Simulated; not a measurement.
**WC (triplet): wB97M-V, B2PLYP over vertical spin and charge gaps, def2-QZVPP**

How well do these functionals follow the top wave-function level for WC (triplet) over vertical spin and charge gaps?

Computed with an electronic-structure code, Gaussian basis. Level: def2-QZVPP, all electrons in the functionals, frozen cores in the correlation of double hybrids and RPA.

Plan: wB97M-V, B2PLYP, at charge 0, triplet; charge 0, singlet; charge 0, quintet; charge 1, doublet; charge 1, quartet.

2 further runs of the same task are left out: 2 set aside as unsound or not needed.

**1. The system**

The geometry is a PBE0/def2-TZVP stationary point (not a proven minimum). No spin-orbit coupling is included. Elements past krypton take def2 core potentials.

2 atoms, charge 0, spin multiplicity 3.

Atoms are counted from 1 here; the program's logs count them from 0.

Bond lengths: W1–C2 1.699 Å.

As a file:

```xyz
2
charge 0, multiplicity 3
W     0.00000    0.00000    0.00000
C     0.00000    0.00000    1.69880
```

No dispersion term is added; wB97M-V holds VV10 nonlocal correlation.

The geometry shown and the zero of energy belong to the point charge 0, triplet. The yardstick, UCCSD(T), and other wave-function levels (R restricted, U unrestricted, valence and pair active spaces) come from earlier runs.

**2. wB97M-V, charge 0, triplet**

The input, in.yaml:

```yaml
crystal:
  periodic: [false, false, false]
  atoms:
    - {symbol: W, position_ang: [0.000000, 0.000000, 0.000000]}
    - {symbol: C, position_ang: [0.000000, 0.000000, 1.698800]}
basis:
  gaussian: {orbitals: "def2-QZVPP.json"}
magnetization: {spin_polarized: true, initial_magnetization: 2}
hamiltonian: {xc: {name: wB97M-V}}
output: {orbitals: {seedname: orbitals}}
```

Command:

```console
> dft run in.yaml --threads 2 --pin off --events-out ev --progress --plain --max-ram 24576MiB --backend cuda --devices 0, --max-vram 18GiB
```

Standard output:

```text
Functional definition: wB97M-V
  name "wB97M-V"
  cite "Mardirossian & Head-Gordon, J. Chem. Phys. 144, 214110 (2016) doi:10.1063/1.4952647"
  cite "Becke, J. Chem. Phys. 107, 8554 (1997) doi:10.1063/1.475007"
  cite "Vydrov & Van Voorhis, J. Chem. Phys. 133, 244103 (2010) doi:10.1063/1.3521275"
  # Of w^i u^j: cxij and so on, Table III.
  parameter omega = 0.3/bohr
  parameter cx = 0.15
  parameter cx01 = 1.007
  parameter cx10 = 0.259
  parameter css00 = 0.443
  parameter css04 = -1.437
  parameter css10 = -4.535
  parameter css20 = -3.390
  parameter css43 = 4.278
  parameter cos00 = 1.000
  parameter cos10 = 1.358
  parameter cos20 = 2.924
  parameter cos21 = -8.812
  parameter cos60 = -1.390
  parameter cos61 = 9.142
  parameter b = 6.0
  parameter c = 0.01
  gx(w, u) = 1 - cx + cx01*u + cx10*w
  gss(w, u) = css00 + css04*u^4 + css10*w + css20*w^2 + css43*w^4*u^3
  gos(w, u) = cos00 + cos10*w + (cos20 + cos21*u)*w^2 + (cos60 + cos61*u)*w^6
  exchange = spin_sum(e_x_unif_sr(omega)*gx(b97_w, b97_u_x)) + cx*exact_x_sr(omega) + exact_x_lr(omega)
  correlation = spin_sum(e_c_pw_mod_same_spin*gss(b97_w, b97_u_same))
      + integral(e_c_pw_mod_opposite_spin*gos(b97_w_opposite, b97_u_opposite)) + vv10(b, c)
601 factors; their error is unknown
127 factors; integrals over basis functions are off by at most 5.0e-4 eV
mean field evaluation 1: about -2841.1197 eV, gradient 5.3e1 eV
mean field evaluation 2: about -2771.3428 eV, gradient 1.2e2 eV
mean field evaluation 4: about -2853.3490 eV, gradient 5.1e0 eV
mean field evaluation 8: about -2853.4855 eV, gradient 1.9e-1 eV
mean field evaluation 16: about -2853.4989 eV, gradient 7.8e-3 eV
mean field evaluation 32: about -2853.0071 eV, gradient 5.5e0 eV
mean field -2853.49890843 eV, -104.8641507139 hartree, gradient 1.1e-5 eV, S^2 2.026053; 4 other end points of the search recorded, 0 dependent functions left out
reference -2853.49894627 eV, -104.8641521043 hartree; 11, 9 occupied and 127, 129 virtual orbitals, 601 factors
Total energy: -2853.49894627 eV, -104.8641521043 hartree
```

Wall time 6 s (1 × H100 (card shared with other runs) with 2 threads of AMD EPYC 7R13, shared host); peak host memory 0.92 GiB.

From the report: ⟨S²⟩ of the determinant 2.026 (pure triplet: 2.00).

**3. wB97M-V, charge 0, singlet**

in.yaml, as its differences from that of step 2:

```diff
@@ -7,3 +7,3 @@
   gaussian: {orbitals: "def2-QZVPP.json"}
-magnetization: {spin_polarized: true, initial_magnetization: 2}
+magnetization: {spin_polarized: true, initial_magnetization: 0}
 hamiltonian: {xc: {name: wB97M-V}}
```

Launched as before.

Standard output:

```text
Functional definition: wB97M-V
  name "wB97M-V"
  cite "Mardirossian & Head-Gordon, J. Chem. Phys. 144, 214110 (2016) doi:10.1063/1.4952647"
  cite "Becke, J. Chem. Phys. 107, 8554 (1997) doi:10.1063/1.475007"
  cite "Vydrov & Van Voorhis, J. Chem. Phys. 133, 244103 (2010) doi:10.1063/1.3521275"
  # Of w^i u^j: cxij and so on, Table III.
  parameter omega = 0.3/bohr
  parameter cx = 0.15
  parameter cx01 = 1.007
  parameter cx10 = 0.259
  parameter css00 = 0.443
  parameter css04 = -1.437
  parameter css10 = -4.535
  parameter css20 = -3.390
  parameter css43 = 4.278
  parameter cos00 = 1.000
  parameter cos10 = 1.358
  parameter cos20 = 2.924
  parameter cos21 = -8.812
  parameter cos60 = -1.390
  parameter cos61 = 9.142
  parameter b = 6.0
  parameter c = 0.01
  gx(w, u) = 1 - cx + cx01*u + cx10*w
  gss(w, u) = css00 + css04*u^4 + css10*w + css20*w^2 + css43*w^4*u^3
  gos(w, u) = cos00 + cos10*w + (cos20 + cos21*u)*w^2 + (cos60 + cos61*u)*w^6
  exchange = spin_sum(e_x_unif_sr(omega)*gx(b97_w, b97_u_x)) + cx*exact_x_sr(omega) + exact_x_lr(omega)
  correlation = spin_sum(e_c_pw_mod_same_spin*gss(b97_w, b97_u_same))
      + integral(e_c_pw_mod_opposite_spin*gos(b97_w_opposite, b97_u_opposite)) + vv10(b, c)
601 factors; their error is unknown
127 factors; integrals over basis functions are off by at most 5.0e-4 eV
mean field evaluation 1: about -2838.6959 eV, gradient 5.8e1 eV
mean field evaluation 2: about -2752.8890 eV, gradient 1.3e2 eV
mean field evaluation 4: about -2852.9117 eV, gradient 5.1e0 eV
mean field evaluation 8: about -2853.0165 eV, gradient 9.1e-2 eV
mean field evaluation 16: about -2853.0165 eV, gradient 1.7e-4 eV
mean field evaluation 32: about -2853.3758 eV, gradient 2.1e-5 eV
mean field -2853.37576553 eV, -104.8596252956 hartree, gradient 1.9e-5 eV, S^2 0.847239; 9 other end points of the search recorded, 0 dependent functions left out
reference -2853.37580374 eV, -104.8596267000 hartree; 10, 10 occupied and 128, 128 virtual orbitals, 601 factors
Total energy: -2853.37580374 eV, -104.8596267000 hartree
```

Run time: 6.5 s. Hardware: 1 × H100 (card shared with other runs) with 2 threads of AMD EPYC 7R13, shared host; peak host memory 0.92 GiB.

From the report: ⟨S²⟩ of the determinant 0.847 (pure singlet: 0.00). The determinant is far from a pure spin state, so its energy mixes those of several spin states (harmless only where they are near-degenerate, as at dissociation).

From charge 0, triplet: +11.9 kJ/mol.

**4. wB97M-V, charge 0, quintet**

in.yaml, as its differences from that of step 3:

```diff
@@ -7,3 +7,3 @@
   gaussian: {orbitals: "def2-QZVPP.json"}
-magnetization: {spin_polarized: true, initial_magnetization: 0}
+magnetization: {spin_polarized: true, initial_magnetization: 4}
 hamiltonian: {xc: {name: wB97M-V}}
```

The command is unchanged.

Standard output:

```text
Functional definition: wB97M-V
  name "wB97M-V"
  cite "Mardirossian & Head-Gordon, J. Chem. Phys. 144, 214110 (2016) doi:10.1063/1.4952647"
  cite "Becke, J. Chem. Phys. 107, 8554 (1997) doi:10.1063/1.475007"
  cite "Vydrov & Van Voorhis, J. Chem. Phys. 133, 244103 (2010) doi:10.1063/1.3521275"
  # Of w^i u^j: cxij and so on, Table III.
  parameter omega = 0.3/bohr
  parameter cx = 0.15
  parameter cx01 = 1.007
  parameter cx10 = 0.259
  parameter css00 = 0.443
  parameter css04 = -1.437
  parameter css10 = -4.535
  parameter css20 = -3.390
  parameter css43 = 4.278
  parameter cos00 = 1.000
  parameter cos10 = 1.358
  parameter cos20 = 2.924
  parameter cos21 = -8.812
  parameter cos60 = -1.390
  parameter cos61 = 9.142
  parameter b = 6.0
  parameter c = 0.01
  gx(w, u) = 1 - cx + cx01*u + cx10*w
  gss(w, u) = css00 + css04*u^4 + css10*w + css20*w^2 + css43*w^4*u^3
  gos(w, u) = cos00 + cos10*w + (cos20 + cos21*u)*w^2 + (cos60 + cos61*u)*w^6
  exchange = spin_sum(e_x_unif_sr(omega)*gx(b97_w, b97_u_x)) + cx*exact_x_sr(omega) + exact_x_lr(omega)
  correlation = spin_sum(e_c_pw_mod_same_spin*gss(b97_w, b97_u_same))
      + integral(e_c_pw_mod_opposite_spin*gos(b97_w_opposite, b97_u_opposite)) + vv10(b, c)
601 factors; their error is unknown
127 factors; integrals over basis functions are off by at most 5.0e-4 eV
mean field evaluation 1: about -2848.9636 eV, gradient 3.1e1 eV
mean field evaluation 2: about -2841.9949 eV, gradient 5.0e1 eV
mean field evaluation 4: about -2853.0047 eV, gradient 2.1e0 eV
mean field evaluation 8: about -2853.0515 eV, gradient 9.2e-2 eV
mean field evaluation 16: about -2853.0614 eV, gradient 5.5e-4 eV
mean field evaluation 32: about -2852.7812 eV, gradient 4.0e0 eV
mean field -2853.06137721 eV, -104.8480717382 hartree, gradient 1.8e-5 eV, S^2 6.037891; 2 other end points of the search recorded, 0 dependent functions left out
reference -2853.06141500 eV, -104.8480731268 hartree; 12, 8 occupied and 126, 130 virtual orbitals, 601 factors
Total energy: -2853.06141500 eV, -104.8480731268 hartree
```

It took 3.8 s on 1 × H100 (card shared with other runs) with 2 threads of AMD EPYC 7R13, shared host; peak host memory 0.93 GiB.

From the report: ⟨S²⟩ of the determinant 6.038 (pure quintet: 6.00).

From charge 0, triplet: +42.2 kJ/mol.

**5. wB97M-V, charge 1, doublet**

in.yaml, as its differences from that of step 4:

```diff
@@ -7,3 +7,4 @@
   gaussian: {orbitals: "def2-QZVPP.json"}
-magnetization: {spin_polarized: true, initial_magnetization: 4}
+total_charge: 1
+magnetization: {spin_polarized: true, initial_magnetization: 1}
 hamiltonian: {xc: {name: wB97M-V}}
```

Same command.

Standard output:

```text
Functional definition: wB97M-V
  name "wB97M-V"
  cite "Mardirossian & Head-Gordon, J. Chem. Phys. 144, 214110 (2016) doi:10.1063/1.4952647"
  cite "Becke, J. Chem. Phys. 107, 8554 (1997) doi:10.1063/1.475007"
  cite "Vydrov & Van Voorhis, J. Chem. Phys. 133, 244103 (2010) doi:10.1063/1.3521275"
  # Of w^i u^j: cxij and so on, Table III.
  parameter omega = 0.3/bohr
  parameter cx = 0.15
  parameter cx01 = 1.007
  parameter cx10 = 0.259
  parameter css00 = 0.443
  parameter css04 = -1.437
  parameter css10 = -4.535
  parameter css20 = -3.390
  parameter css43 = 4.278
  parameter cos00 = 1.000
  parameter cos10 = 1.358
  parameter cos20 = 2.924
  parameter cos21 = -8.812
  parameter cos60 = -1.390
  parameter cos61 = 9.142
  parameter b = 6.0
  parameter c = 0.01
  gx(w, u) = 1 - cx + cx01*u + cx10*w
  gss(w, u) = css00 + css04*u^4 + css10*w + css20*w^2 + css43*w^4*u^3
  gos(w, u) = cos00 + cos10*w + (cos20 + cos21*u)*w^2 + (cos60 + cos61*u)*w^6
  exchange = spin_sum(e_x_unif_sr(omega)*gx(b97_w, b97_u_x)) + cx*exact_x_sr(omega) + exact_x_lr(omega)
  correlation = spin_sum(e_c_pw_mod_same_spin*gss(b97_w, b97_u_same))
      + integral(e_c_pw_mod_opposite_spin*gos(b97_w_opposite, b97_u_opposite)) + vv10(b, c)
601 factors; their error is unknown
127 factors; integrals over basis functions are off by at most 5.0e-4 eV
mean field evaluation 1: about -2819.9140 eV, gradient 7.6e1 eV
mean field evaluation 2: about -2725.8902 eV, gradient 1.4e2 eV
mean field evaluation 4: about -2844.2762 eV, gradient 6.8e0 eV
mean field evaluation 8: about -2844.6464 eV, gradient 5.0e-1 eV
mean field evaluation 16: about -2844.6712 eV, gradient 3.6e-2 eV
mean field evaluation 32: about -2843.0350 eV, gradient 9.4e0 eV
mean field -2845.56808808 eV, -104.5726984415 hartree, gradient 3.0e-5 eV, S^2 1.233270; 5 other end points of the search recorded, 0 dependent functions left out
reference -2845.56812779 eV, -104.5726999010 hartree; 10, 9 occupied and 128, 129 virtual orbitals, 601 factors
Total energy: -2845.56812779 eV, -104.5726999010 hartree
```

It took 6 s on 1 × H100 (card shared with other runs) with 2 threads of AMD EPYC 7R13, shared host; peak host memory 0.92 GiB.

From the report: ⟨S²⟩ of the determinant 1.233 (pure doublet: 0.75).

From charge 0, triplet: +765.2 kJ/mol.

**6. wB97M-V, charge 1, quartet**

in.yaml, as its differences from that of step 5:

```diff
@@ -8,3 +8,3 @@
 total_charge: 1
-magnetization: {spin_polarized: true, initial_magnetization: 1}
+magnetization: {spin_polarized: true, initial_magnetization: 3}
 hamiltonian: {xc: {name: wB97M-V}}
```

Same command.

Standard output:

```text
Functional definition: wB97M-V
  name "wB97M-V"
  cite "Mardirossian & Head-Gordon, J. Chem. Phys. 144, 214110 (2016) doi:10.1063/1.4952647"
  cite "Becke, J. Chem. Phys. 107, 8554 (1997) doi:10.1063/1.475007"
  cite "Vydrov & Van Voorhis, J. Chem. Phys. 133, 244103 (2010) doi:10.1063/1.3521275"
  # Of w^i u^j: cxij and so on, Table III.
  parameter omega = 0.3/bohr
  parameter cx = 0.15
  parameter cx01 = 1.007
  parameter cx10 = 0.259
  parameter css00 = 0.443
  parameter css04 = -1.437
  parameter css10 = -4.535
  parameter css20 = -3.390
  parameter css43 = 4.278
  parameter cos00 = 1.000
  parameter cos10 = 1.358
  parameter cos20 = 2.924
  parameter cos21 = -8.812
  parameter cos60 = -1.390
  parameter cos61 = 9.142
  parameter b = 6.0
  parameter c = 0.01
  gx(w, u) = 1 - cx + cx01*u + cx10*w
  gss(w, u) = css00 + css04*u^4 + css10*w + css20*w^2 + css43*w^4*u^3
  gos(w, u) = cos00 + cos10*w + (cos20 + cos21*u)*w^2 + (cos60 + cos61*u)*w^6
  exchange = spin_sum(e_x_unif_sr(omega)*gx(b97_w, b97_u_x)) + cx*exact_x_sr(omega) + exact_x_lr(omega)
  correlation = spin_sum(e_c_pw_mod_same_spin*gss(b97_w, b97_u_same))
      + integral(e_c_pw_mod_opposite_spin*gos(b97_w_opposite, b97_u_opposite)) + vv10(b, c)
601 factors; their error is unknown
127 factors; integrals over basis functions are off by at most 5.0e-4 eV
mean field evaluation 1: about -2834.6401 eV, gradient 5.0e1 eV
mean field evaluation 2: about -2812.3253 eV, gradient 8.3e1 eV
mean field evaluation 4: about -2844.9894 eV, gradient 3.3e0 eV
mean field evaluation 8: about -2845.0412 eV, gradient 1.2e-1 eV
mean field evaluation 16: about -2845.0497 eV, gradient 1.4e-3 eV
mean field evaluation 32: about -2845.0792 eV, gradient 2.1e-5 eV
mean field -2845.07915280 eV, -104.5547304014 hartree, gradient 4.1e-6 eV, S^2 3.760779; 7 other end points of the search recorded, 0 dependent functions left out
reference -2845.07919321 eV, -104.5547318865 hartree; 11, 8 occupied and 127, 130 virtual orbitals, 601 factors
Total energy: -2845.07919321 eV, -104.5547318865 hartree
```

Wall time 9 s (1 × H100 (card shared with other runs) with 2 threads of AMD EPYC 7R13, shared host); peak host memory 0.92 GiB.

From the report: ⟨S²⟩ of the determinant 3.761 (pure quartet: 3.75).

From charge 0, triplet: +812.4 kJ/mol.

**7. B2PLYP, charge 0, triplet**

The input, in.yaml:

```yaml
crystal:
  periodic: [false, false, false]
  atoms:
    - {symbol: W, position_ang: [0.000000, 0.000000, 0.000000]}
    - {symbol: C, position_ang: [0.000000, 0.000000, 1.698800]}
basis:
  gaussian: {orbitals: "def2-QZVPP.json"}
magnetization: {spin_polarized: true, initial_magnetization: 2}
hamiltonian: {xc: {name: B2PLYP}}
correlation: {electrons: outside_noble_gas}
```

Same command.

Standard output:

```text
Functional definition: B2PLYP
  name "B2PLYP"
  cite "Grimme, J. Chem. Phys. 124, 034108 (2006) doi:10.1063/1.2148954"
  cite "Becke, Phys. Rev. A 38, 3098 (1988) doi:10.1103/PhysRevA.38.3098"
  cite "Lee, Yang & Parr, Phys. Rev. B 37, 785 (1988) doi:10.1103/PhysRevB.37.785"
  parameter a = 0.53
  parameter c = 0.27
  exchange = (1 - a)*b88_x + a*exact_x
  correlation = (1 - c)*lyp_c + c*(mp2_os + mp2_ss)
855 factors; integrals over basis functions are off by at most 1.2e-3 eV
mean field evaluation 1: about -2833.8096 eV, gradient 5.5e1 eV
mean field evaluation 2: about -2833.8903 eV, gradient 5.5e1 eV
mean field evaluation 4: about -2846.1230 eV, gradient 1.5e1 eV
mean field evaluation 8: about -2847.3688 eV, gradient 6.9e-1 eV
mean field evaluation 16: about -2847.4098 eV, gradient 1.8e-2 eV
mean field evaluation 32: about -2847.4099 eV, gradient 1.2e-5 eV
mean field evaluation 64: about -2833.6405 eV, gradient 2.6e1 eV
mean field evaluation 96: about -2847.4099 eV, gradient 4.7e-6 eV
mean field -2847.40985855 eV, -104.6403822581 hartree, gradient 4.7e-6 eV, S^2 2.118743; 6 other end points of the search recorded, 0 dependent functions left out
5 core orbitals not correlated: weight in the atoms' cores, before any rotation towards them, 0.993 or more for the frozen orbitals, at most 0.004 for the correlated occupied ones
reference -2847.40997043 eV, -104.6403863695 hartree; 6, 4 occupied and 127, 129 virtual orbitals, 855 factors
second order -13.02319768 eV of doubles, -0.00000000 eV of singles
Total energy: -2850.92623380 eV, -104.7696066651 hartree
```

Wall time 4.4 s (1 × H100 (card shared with other runs) with 2 threads of AMD EPYC 7R13, shared host); peak host memory 0.85 GiB.

From the report: ⟨S²⟩ of the determinant 2.119 (pure triplet: 2.00).

**8. B2PLYP, charge 0, singlet**

in.yaml, as its differences from that of step 7:

```diff
@@ -7,3 +7,3 @@
   gaussian: {orbitals: "def2-QZVPP.json"}
-magnetization: {spin_polarized: true, initial_magnetization: 2}
+magnetization: {spin_polarized: true, initial_magnetization: 0}
 hamiltonian: {xc: {name: B2PLYP}}
```

The command is unchanged.

Standard output:

```text
Functional definition: B2PLYP
  name "B2PLYP"
  cite "Grimme, J. Chem. Phys. 124, 034108 (2006) doi:10.1063/1.2148954"
  cite "Becke, Phys. Rev. A 38, 3098 (1988) doi:10.1103/PhysRevA.38.3098"
  cite "Lee, Yang & Parr, Phys. Rev. B 37, 785 (1988) doi:10.1103/PhysRevB.37.785"
  parameter a = 0.53
  parameter c = 0.27
  exchange = (1 - a)*b88_x + a*exact_x
  correlation = (1 - c)*lyp_c + c*(mp2_os + mp2_ss)
855 factors; integrals over basis functions are off by at most 1.2e-3 eV
mean field evaluation 1: about -2830.8718 eV, gradient 6.0e1 eV
mean field evaluation 2: about -2830.9459 eV, gradient 5.9e1 eV
mean field evaluation 4: about -2845.4094 eV, gradient 1.4e1 eV
mean field evaluation 8: about -2846.5120 eV, gradient 1.1e0 eV
mean field evaluation 16: about -2846.5178 eV, gradient 3.4e-4 eV
mean field evaluation 32: about -2846.6406 eV, gradient 1.0e0 eV
mean field evaluation 64: about -2847.0745 eV, gradient 1.6e-1 eV
mean field evaluation 96: about -2815.5098 eV, gradient 3.6e1 eV
mean field -2847.07578881 eV, -104.6281054215 hartree, gradient 2.8e-6 eV, S^2 0.945456; 10 other end points of the search recorded, 0 dependent functions left out
5 core orbitals not correlated: weight in the atoms' cores, before any rotation towards them, 0.995 or more for the frozen orbitals, at most 0.003 for the correlated occupied ones
reference -2847.07590098 eV, -104.6281095436 hartree; 5, 5 occupied and 128, 128 virtual orbitals, 855 factors
second order -13.77783472 eV of doubles, -0.00000000 eV of singles
Total energy: -2850.79591635 eV, -104.7648175871 hartree
```

Run time: 4.2 s. Hardware: 1 × H100 (card shared with other runs) with 2 threads of AMD EPYC 7R13, shared host; peak host memory 0.84 GiB.

From the report: ⟨S²⟩ of the determinant 0.945 (pure singlet: 0.00). The determinant is far from a pure spin state, so its energy mixes those of several spin states (harmless only where they are near-degenerate, as at dissociation).

From charge 0, triplet: +12.6 kJ/mol.

**9. B2PLYP, charge 0, quintet**

in.yaml, as its differences from that of step 8:

```diff
@@ -7,3 +7,3 @@
   gaussian: {orbitals: "def2-QZVPP.json"}
-magnetization: {spin_polarized: true, initial_magnetization: 0}
+magnetization: {spin_polarized: true, initial_magnetization: 4}
 hamiltonian: {xc: {name: B2PLYP}}
```

The command is unchanged.

Standard output:

```text
Functional definition: B2PLYP
  name "B2PLYP"
  cite "Grimme, J. Chem. Phys. 124, 034108 (2006) doi:10.1063/1.2148954"
  cite "Becke, Phys. Rev. A 38, 3098 (1988) doi:10.1103/PhysRevA.38.3098"
  cite "Lee, Yang & Parr, Phys. Rev. B 37, 785 (1988) doi:10.1103/PhysRevB.37.785"
  parameter a = 0.53
  parameter c = 0.27
  exchange = (1 - a)*b88_x + a*exact_x
  correlation = (1 - c)*lyp_c + c*(mp2_os + mp2_ss)
855 factors; integrals over basis functions are off by at most 1.2e-3 eV
mean field evaluation 1: about -2842.2938 eV, gradient 3.3e1 eV
mean field evaluation 2: about -2842.3758 eV, gradient 3.3e1 eV
mean field evaluation 4: about -2846.6884 eV, gradient 1.0e1 eV
mean field evaluation 8: about -2847.2579 eV, gradient 8.2e-1 eV
mean field evaluation 16: about -2847.3164 eV, gradient 5.4e-3 eV
mean field evaluation 32: about -2847.1920 eV, gradient 7.8e-1 eV
mean field -2847.31644233 eV, -104.6369492754 hartree, gradient 7.2e-6 eV, S^2 6.107332; 4 other end points of the search recorded, 0 dependent functions left out
5 core orbitals not correlated: weight in the atoms' cores, before any rotation towards them, 0.994 or more for the frozen orbitals, at most 0.004 for the correlated occupied ones
reference -2847.31655504 eV, -104.6369534174 hartree; 7, 3 occupied and 126, 130 virtual orbitals, 855 factors
second order -10.99657989 eV of doubles, -0.00000000 eV of singles
Total energy: -2850.28563161 eV, -104.7460649688 hartree
```

It took 2.3 s on 1 × H100 (card shared with other runs) with 2 threads of AMD EPYC 7R13, shared host; peak host memory 0.84 GiB.

From the report: ⟨S²⟩ of the determinant 6.107 (pure quintet: 6.00).

From charge 0, triplet: +61.8 kJ/mol.

(Part 1 of 2 ends here.)
